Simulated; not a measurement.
# Al2O3: a line through an energy map, part 2 of 2

Aim: follow the energy of Al₂O₃ (R3m, No. 160; 5 atoms in the cell) along one coordinate, shift of Al1 along [1 2 0], with the other held at shift of Al1 along [0 0 1] = −0.142 Å.

DFT LDA, scalar-relativistic, plane waves, PAW.

## Step 5: Grid point (−0.142 Å, −0.142 Å)

Contents of input.yaml:

```yaml
crystal:
  lattice:
    - [1.4941507754, 0.8626483524, 5.7166928801]
    - [-1.4941507754, 0.8626483524, 5.7166928801]
    - [0.0, -1.7252967048, 5.7166928801]
  atoms:
    - { symbol: Al, position: [0.7602647434, 0.8428592326, 0.8428592326] }
    - { symbol: Al, position: [0.3066502201, 0.3066502201, 0.3066502201] }
    - { symbol: O, position: [0.9718648741, 0.9718648741, 0.9718648741] }
    - { symbol: O, position: [0.4178966026, 0.4178966026, 0.4178966026] }
    - { symbol: O, position: [0.1935685468, 0.1935685468, 0.1935685468] }
basis:
  ecutwfc: 420
kpoints:
  mp_grid: { grid: [9, 9, 9] }
hamiltonian:
  xc: lda
  pseudopotentials: { kind: paw, paw: { folder: soft_1 } }
scf:
  occupations: { method: gaussian, width: 0.05 }
output:
  forces: true
  stress: true
  eigenvalues: true
```

Command:

```console
$ dft run input.yaml --threads 2 --pin off --max-ram 4096MiB --backend cpu --events-out ev --progress --plain --runs-dir out
```

The log of the run, shortened:

```text
[...]
SCF converged after 7 iterations
Free energy (F): -2699.037861 eV
[...]
E sigma→0 (E₀):  -2699.037861 eV
Fermi energy:    9.856854 eV
[...]
--- Forces (eV/Å), atoms counted from 1 ---
  atom   1  Al     1.41960472     0.81960917    -3.25952004
  atom   2  Al    -0.01792733    -0.01035035     1.55313821
  atom   3  O     -0.00483036    -0.00278881    -0.67855712
  atom   4  O     -0.11573548    -0.06681991     0.86104262
  atom   5  O     -1.28111712    -0.73965331     1.52391143
[...]
--- Stress (GPa, compression-positive) ---
        7.043314       3.443365      -3.736841
        3.443365       3.067259      -2.157466
       -3.736842      -2.157467      -2.248307
  P = ⅓ Tr σ = 2.6208 GPa (26.208 kbar)
--- Band table (eV; the first three rows and the last of 205) ---
  k-point 0: bands = ["-12.2150", "-10.5035", "-8.6079", "2.3676", "3.1987", "3.6174", "3.6378", "4.8156", "5.2205", "7.1870", "7.4911", "7.6984", "12.0153", "14.9841", "15.8427", "19.7677"]
[...]
```

Wall time 13 s (2 threads of Arm Neoverse N1, shared host); peak memory 0.41 GiB.

Energy on the map's scale: 0.33 eV.

## Step 6: Point (0.142 Å, −0.142 Å)

input.yaml: that of step 5 with these lines changed.

```diff
@@ -6,3 +6,3 @@
   atoms:
-    - { symbol: Al, position: [0.7602647434, 0.8428592326, 0.8428592326] }
+    - { symbol: Al, position: [0.870390729, 0.7877962398, 0.7877962398] }
     - { symbol: Al, position: [0.3066502201, 0.3066502201, 0.3066502201] }
```

Command:

```console
$ dft run input.yaml --threads 2 --pin off --max-ram 4096MiB --backend cpu --events-out ev --progress --plain --runs-dir out
```

The log of the run, shortened:

```text
Warning: <dir> the record states the generating functional pbe (its physics header spells it `PBE`), which answers neither for hamiltonian.xc's functional nor for the lda family's — results may be inconsistent (PPs are generated against a specific XC)
[...]
Warning: RAYON_NUM_THREADS=2 ignored (pool sized by the plan → 2); use --threads N
[...]
[... 4 set-up lines as earlier in the session ...]
[...]
Crystal: 5 atoms, lattice volume = 44.210 Å³
Basis set: ecut = 420 eV, 817 PW (Γ), FFT grids on a1−a3, a2−a3, a3
Bands: 17, of which v1, the nominal top of the filled ones, is band 12 counted from 1 (11 counted from 0)
[... 2 set-up lines as earlier in the session ...]
k-points: 205 of 729 (time reversal used)
[...]
SCF iter   1: F=—  HF=-2701.356023 eV  |F-HF|=—  |Δ(HF+E_count)|=         —  Δρ=1.30e-1  dr2=7.12e0  ethr=3.10e-3  ⟨swp⟩=5.9  Hψ=19388  notcnv=0
[...]
SCF iter   7: F=-2699.061735 eV  HF=-2699.061735 eV  |F-HF|=1.07e-8  |Δ(HF+E_count)|=   1.86e-7  Δρ=8.55e-6  dr2=1.52e-8  ethr=4.17e-10  ⟨swp⟩=5.5  Hψ=15997  notcnv=0
[...]
SCF converged after 7 iterations
Free energy (F): -2699.061735 eV
[...]
E sigma→0 (E₀):  -2699.061735 eV
Fermi energy:    9.852230 eV
[...]
--- Forces (eV/Å), atoms counted from 1 ---
  atom   1  Al    -0.97861663    -0.56500458    -3.11173518
  atom   2  Al     0.01304802     0.00753327     1.55717003
  atom   3  O      0.01338695     0.00772896    -0.68015742
  atom   4  O      0.26479733     0.15288081     0.81450019
  atom   5  O      0.68739147     0.39686565     1.42023763
[...]
--- Stress (GPa, compression-positive) ---
        3.736704      -1.872828       1.425479
       -1.872828       5.899259       0.823001
        1.425479       0.823001      -2.354743
  P = ⅓ Tr σ = 2.4271 GPa (24.271 kbar)
--- Band table (eV; the first three rows and the last of 205) ---
  k-point 0: bands = ["-12.2142", "-10.5013", "-8.6089", "2.3701", "3.2019", "3.6165", "3.6380", "4.7740", "5.2580", "7.1963", "7.4946", "7.6891", "12.0153", "14.9889", "15.8379", "19.8071"]
[...]
```

Wall time 13 s (2 threads of Arm Neoverse N1, shared host); peak memory 0.41 GiB.

That is 0.30 eV from the zero.

## Step 7: Point (0.285 Å, −0.142 Å)

input.yaml: that of step 6 with these lines changed.

```diff
@@ -6,3 +6,3 @@
   atoms:
-    - { symbol: Al, position: [0.870390729, 0.7877962398, 0.7877962398] }
+    - { symbol: Al, position: [0.9254537218, 0.7602647434, 0.7602647434] }
     - { symbol: Al, position: [0.3066502201, 0.3066502201, 0.3066502201] }
```

Command:

```console
$ dft run input.yaml --threads 2 --pin off --max-ram 4096MiB --backend cpu --events-out ev --progress --plain --runs-dir out
```

The log of the run, shortened:

```text
[...]
SCF converged after 7 iterations
Free energy (F): -2698.829349 eV
[...]
E sigma→0 (E₀):  -2698.829349 eV
Fermi energy:    9.802432 eV
[...]
--- Forces (eV/Å), atoms counted from 1 ---
  atom   1  Al    -1.85196951    -1.06923510    -3.09404185
  atom   2  Al     0.02250440     0.01299292     1.57267151
  atom   3  O      0.03442680     0.01987632    -0.67671015
  atom   4  O      0.79658889     0.45991081     0.29807726
  atom   5  O      0.99844771     0.57645405     1.90002624
[...]
--- Stress (GPa, compression-positive) ---
        7.852016      -2.525334       0.583104
       -2.525334      10.768021       0.336655
        0.583105       0.336656       1.080383
  P = ⅓ Tr σ = 6.5668 GPa (65.668 kbar)
--- Band table (eV; the first three rows and the last of 205) ---
  k-point 0: bands = ["-12.2382", "-10.5418", "-8.6790", "2.3258", "3.1333", "3.5862", "3.6331", "4.5054", "5.4659", "7.0395", "7.5717", "7.6487", "11.9562", "14.9022", "15.7342", "19.8589"]
[...]
```

Wall time 13 s (2 threads of Arm Neoverse N1, shared host); peak memory 0.41 GiB.

That is 0.54 eV from the zero.

## Step 8: Point (0.427 Å, −0.142 Å)

input.yaml: that of step 7 with these lines changed.

```diff
@@ -6,3 +6,3 @@
   atoms:
-    - { symbol: Al, position: [0.9254537218, 0.7602647434, 0.7602647434] }
+    - { symbol: Al, position: [0.9805167145, 0.732733247, 0.732733247] }
     - { symbol: Al, position: [0.3066502201, 0.3066502201, 0.3066502201] }
```

Command:

```console
$ dft run input.yaml --threads 2 --pin off --max-ram 4096MiB --backend cpu --events-out ev --progress --plain --runs-dir out
```

The log of the run, shortened:

```text
[...]
SCF converged after 7 iterations
Free energy (F): -2698.442725 eV
[...]
E sigma→0 (E₀):  -2698.442725 eV
Fermi energy:    9.722241 eV
[...]
--- Forces (eV/Å), atoms counted from 1 ---
  atom   1  Al    -2.89973168    -1.67416086    -2.50995090
  atom   2  Al     0.03043556     0.01757198     1.60942951
  atom   3  O      0.06196273     0.03577420    -0.67393581
  atom   4  O      1.77503480     1.02481682    -0.89134760
  atom   5  O      1.03229244     0.59599432     2.46583364
[...]
--- Stress (GPa, compression-positive) ---
       14.881347      -1.920685      -3.052921
       -1.920685      17.099163      -1.762605
       -3.052919      -1.762604       7.453158
  P = ⅓ Tr σ = 13.1446 GPa (131.446 kbar)
--- Band table (eV; the first three rows and the last of 205) ---
  k-point 0: bands = ["-12.2743", "-10.5975", "-8.7912", "2.2624", "3.0342", "3.5386", "3.6202", "4.2594", "5.6260", "6.9083", "7.5761", "7.5780", "11.8664", "14.7884", "15.6261", "19.9156"]
[...]
```

It took 13 s on 2 threads of Arm Neoverse N1, shared host; peak memory 0.41 GiB.

That is 0.92 eV from the zero.

## Step 9: The run at (0.570 Å, −0.142 Å)

input.yaml: that of step 8 with these lines changed.

```diff
@@ -6,3 +6,3 @@
   atoms:
-    - { symbol: Al, position: [0.9805167145, 0.732733247, 0.732733247] }
+    - { symbol: Al, position: [1.0355797073, 0.7052017506, 0.7052017506] }
     - { symbol: Al, position: [0.3066502201, 0.3066502201, 0.3066502201] }
```

Command:

```console
$ dft run input.yaml --threads 2 --pin off --max-ram 4096MiB --backend cpu --events-out ev --progress --plain --runs-dir out
```

The log of the run, shortened:

```text
Warning: <dir> the record states the generating functional pbe (its physics header spells it `PBE`), which answers neither for hamiltonian.xc's functional nor for the lda family's — results may be inconsistent (PPs are generated against a specific XC)
[...]
Warning: RAYON_NUM_THREADS=2 ignored (pool sized by the plan → 2); use --threads N
[...]
[... 4 set-up lines as earlier in the session ...]
[...]
Crystal: 5 atoms, lattice volume = 44.210 Å³
Basis set: ecut = 420 eV, 817 PW (Γ), FFT grids on a1−a3, a2−a3, a3
Bands: 17, of which v1, the nominal top of the filled ones, is band 12 counted from 1 (11 counted from 0)
[... 2 set-up lines as earlier in the session ...]
k-points: 205 of 729 (time reversal used)
[...]
SCF iter   1: F=—  HF=-2700.802755 eV  |F-HF|=—  |Δ(HF+E_count)|=         —  Δρ=1.45e-1  dr2=8.86e0  ethr=3.10e-3  ⟨swp⟩=6.1  Hψ=19667  notcnv=0
[...]
SCF iter   7: F=-2697.850093 eV  HF=-2697.850093 eV  |F-HF|=3.33e-9  |Δ(HF+E_count)|=   2.90e-7  Δρ=7.09e-6  dr2=8.26e-9  ethr=4.17e-10  ⟨swp⟩=5.1  Hψ=16202  notcnv=0
[...]
SCF converged after 7 iterations
Free energy (F): -2697.850093 eV
[...]
E sigma→0 (E₀):  -2697.850093 eV
Fermi energy:    9.632801 eV
[...]
--- Forces (eV/Å), atoms counted from 1 ---
  atom   1  Al    -4.40220144    -2.54161219    -0.76074565
  atom   2  Al     0.03965061     0.02289229     1.67301022
  atom   3  O      0.09461718     0.05462725    -0.67275378
  atom   4  O      3.42085675     1.97503257    -3.20214953
  atom   5  O      0.84708753     0.48906621     2.96267082
[...]
--- Stress (GPa, compression-positive) ---
       24.142478       0.145629     -10.251780
        0.145629      23.974321      -5.918868
      -10.251777      -5.918866      18.109053
  P = ⅓ Tr σ = 22.0753 GPa (220.753 kbar)
--- Band table (eV; the first three rows and the last of 205) ---
  k-point 0: bands = ["-12.3190", "-10.6599", "-8.9317", "2.1870", "2.9255", "3.4724", "3.6012", "4.0642", "5.7306", "6.8084", "7.4724", "7.5082", "11.7574", "14.6676", "15.5655", "19.8997"]
[...]
```

Run time: 13 s. Hardware: 2 threads of Arm Neoverse N1, shared host; peak memory 0.41 GiB.

Energy on the map's scale: 1.51 eV.

## Step 10: Results

What follows sums up all 2 parts.

| shift of Al1 along [1 2 0] (Å) | step | energy (eV) | slope (eV per Å) | pressure (GPa) | band gap on the k-mesh (eV) | largest force on an atom (eV/Å) |
| --- | --- | --- | --- | --- | --- | --- |
| −0.570 | 3 | 3.49 | −17.3 | 36.0 | 4.00 | 21.7 |
| −0.427 | 4 | 1.67 | −9.1 | 18.6 | 4.10 | 11.6 |
| −0.285 | – | 0.74 | −4.4 | 8.1 | 4.23 | 6.2 |
| −0.142 | 5 | 0.33 | −1.6 | 2.6 | 4.32 | 3.6 |
| 0.000 | – | 0.22 | 0.0 | 1.0 | 4.33 | 3.0 |
| 0.142 | 6 | 0.30 | 1.1 | 2.4 | 4.33 | 3.3 |
| 0.285 | 7 | 0.54 | 2.1 | 6.6 | 4.31 | 3.8 |
| 0.427 | 8 | 0.92 | 3.3 | 13.1 | 4.29 | 4.2 |
| 0.570 | 9 | 1.51 | 5.1 | 22.1 | 4.25 | 5.1 |

Energies count from the relaxed crystal. Rows without a step come from runs not printed here or follow by symmetry. Slopes come from the forces (and the stress, where the cell changes), not from differences of energies.

In words: The lowest point computed on the line is at 0.000 Å, 0.22 eV from the zero. A fit to energies and slopes at the lowest point and its two neighbours puts the minimum at 0.0000 Å, with a curvature of about 9.2 eV per Å². The well is lopsided: two grid steps out, the energy rises by 0.52 eV towards smaller values and 0.32 eV towards larger ones. The highest point computed, at −0.570 Å, lies 3.28 eV above the lowest. This is one cut through a surface in two coordinates; the map's lowest point lies off it. A rigid map gives upper bounds: relaxing the other coordinates can only lower a point. The host is rigid and the atom is kept to this plane, so wells and barriers of the map are not those of diffusion. Where forces pass 15 eV/Å atoms stand far too close, the PAW spheres overlap strongly and those numbers are rough.

These are semilocal Kohn-Sham gaps, which aren't the measured quantity. Such gaps usually fall short of the measured ones.
